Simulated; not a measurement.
**TiC (Fm-3m): relaxation of cell and ions in Python**

What cell does TiC (Fm-3m) relax to? The task is a relaxation of cell and ions, for TiC (Fm-3m).

The COD entry's cell or inner coordinates are ideal or old and differ from later refinements, so a difference from it is no clean test against experiment.

Program: the Python package of the program. Level of theory: DFT PBE, plane waves, PAW. These are calculated values, not measurements.

### Step 1. The structure

It takes space group Fm-3m (No. 225, cubic). Conventional cell: a = 4.319 Å, b = 4.319 Å, c = 4.319 Å, α = 90.00°, β = 90.00°, γ = 90.00°. Ti (site symmetry m-3m) is surrounded by 6 C at 2.16 Å. Around C (site symmetry m-3m) lie 6 Ti at 2.16 Å.

No structure file is read: the coordinates are typed or built in the script.

### Step 2. Script

The input, vcrelax.py:

```python
# -*- coding: utf-8 -*-
"""Relax cell and ions of TiC."""

import warnings

import dft as az
from ase.data import atomic_numbers
import matplotlib.pyplot as plt
import numpy as np
import spglib

def edges_and_angles(cell):
    cell = np.asarray(cell)
    a, b, c = np.linalg.norm(cell, axis=1)
    cosines = cell[1] @ cell[2] / (b * c), cell[0] @ cell[2] / (a * c), cell[0] @ cell[1] / (a * b)
    return (a, b, c, *np.degrees(np.arccos(cosines)))


def main():
    warnings.simplefilter("ignore", az.DeckWarning)

    lattice = az.Lattice.of(
        [0.0, 2.1593, 2.1593],
        [2.1593, 0.0, 2.1593],
        [2.1593, 2.1593, 0.0],
    )
    sites = [
        ("Ti", [0.0, 0.0, 0.0]),
        ("C", [0.5, 0.5, 0.5]),
    ]
    crystal = az.Crystal(lattice=lattice)
    for symbol, position in sites:
        crystal = crystal.atom(symbol, position)

    # every cell quantity that the symmetry leaves free
    model = (
        crystal.calculation()
        .occupations(az.OccupationsMethod.FERMI_DIRAC, width=100 * az.meV)
        .kpoints(spacing=0.24)
        .functional(az.Functional.PBE)
        .relax(cell=True)
    )
    steps = []


    def follow(event):
        if event["event"] != "relax_step":
            return
        row = event["data"]
        steps.append(row)
        print(f"step {row['step']:3d}  E = {row['lagrangian_ev']:.5f} eV  largest force component = {row['allowed_force_max_ev_ang']:.4f} eV/A  P = {row['pressure_gpa']:.3f} GPa")


    result = model.session().plan(threads=1).execute(on_event=follow)
    r = result.report

    first, last = steps[0], steps[-1]
    symbols = [site.symbol for site in result.lattice.sites]
    print(f"energy gained {first['lagrangian_ev'] - last['lagrangian_ev']:.4f} eV in {len(steps) - 1} steps")
    for label, vectors in (("before", first["cell_ang"]), ("after", result.lattice.cell_ang)):
        print(label, "a b c (A) {:.4f} {:.4f} {:.4f}  angles {:.2f} {:.2f} {:.2f}".format(*edges_and_angles(vectors)), f" V = {abs(np.linalg.det(vectors)):.3f} A^3")
    print("final stress xx yy zz (GPa, compression positive):", np.round(np.diag(r["stress_gpa"]), 3) + 0.0)

    fractions = [site.position_frac for site in result.lattice.sites]
    numbers = [atomic_numbers[s] for s in symbols]
    for tolerance in (1e-3, 1e-2, 1e-1):
        print(f"space group at {tolerance} A:", spglib.get_spacegroup((result.lattice.cell_ang, fractions, numbers), symprec=tolerance))

    change = np.array(last["positions_ang"]) @ np.linalg.inv(last["cell_ang"]) - np.array(first["positions_ang"]) @ np.linalg.inv(first["cell_ang"])
    moved = np.linalg.norm(change @ np.array(last["cell_ang"]), axis=1)
    print("displacement within the cell, strain taken out (A):", " ".join(f"{s}:{d:.3f}" for s, d in zip(symbols, moved)))

    print("atom   start x y z (A)              end x y z (A)")
    for symbol, a, b in zip(symbols, first["positions_ang"], last["positions_ang"]):
        print(f"{symbol:3s}", " ".join(f"{v:8.4f}" for v in a), "  ", " ".join(f"{v:8.4f}" for v in b))

    fig, (top, bottom) = plt.subplots(2, 1, sharex=True, figsize=(4.5, 4))
    top.plot([s["lagrangian_ev"] - last["lagrangian_ev"] for s in steps], "o-")
    top.set_ylabel("E - E(final) (eV)")
    bottom.semilogy([max(s["allowed_force_max_ev_ang"], 1e-6) for s in steps], "s-")
    bottom.set(xlabel="step", ylabel="largest force (eV/A)")
    fig.tight_layout()
    fig.savefig("relax.png", dpi=100)

    for key in ("converged", "n_iterations", "n_electrons", "n_kpoints", "n_pw", "n_symmetry_ops", "free_energy_ev", "fermi_energy_ev"):
        print(f"{key:18s} {r[key]}")


if __name__ == "__main__":
    main()
```

### Step 3. Launch

Started as:

```
> python vcrelax.py
```

Q: Predict the main results. Wanted: free energy; moves of the relaxation; energy gained; last largest force component; relaxed conventional cell; space group at the end.

The runs gave:

```
                                         quantity                                                                      value
                                      free energy                                         -2752.2767 eV (-1376.1384 eV/atom)
                          moves of the relaxation                                                                          2
energy gained (ahead of the last change of basis)                                                               0.6 meV/atom
                     last largest force component                                                                0.0000 eV/Å
                        relaxed conventional cell  a = 4.333 Å, b = 4.333 Å, c = 4.333 Å, α = 90.00°, β = 90.00°, γ = 90.00°
                           space group at the end                                                                      Fm-3m
```

Measured lattice constant a of TiC: 4.325 Å (ceramic; “Reflectance spectral studies of spark plasma sintered tungsten carbide pellet”, 2024, arxiv:2411.15754). This calculation gives 4.333 Å (+0.2 %). That is the cell relaxed with PBE, without thermal expansion or zero-point motion. Over 2 moves the cell grew by 1.0 % in volume, and the space group stayed Fm-3m. Reading the output:
- Forces vanish by symmetry, so the ions can't move, and the end may be a saddle.
- The mesh is modest for a metal, so energies can be off by several to tens of meV an atom and pressures by half a GPa or more; differences at equal mesh fare better.
- An absolute Fermi energy rests on an arbitrary zero of the periodic potential and has no direct meaning.
- Energies along a relaxation are free energies. Rows at an unchanged volume are solved on a plane-wave basis chosen afresh for that cell, so the energy jumps there and such rows are no steps of the walk.
- Edges and angles that the script prints are those of the cell as typed, here a primitive one.
- Of the deposited cell: the entry's cell lengths or inner coordinates differ somewhat from later room-temperature determinations.

**Sources of the measured values.**

“Reflectance spectral studies of spark plasma sintered tungsten carbide pellet”, 2024, arxiv:2411.15754 reports, for a ceramic of TiC: lattice constant a 4.325 Å.

Timing: 3 timed runs behind this (inputs of 2 atoms) needed 4 to 5.6 s of wall time each, on one thread of Arm Neoverse V1. The hosts were shared with other jobs. The program was a development build.
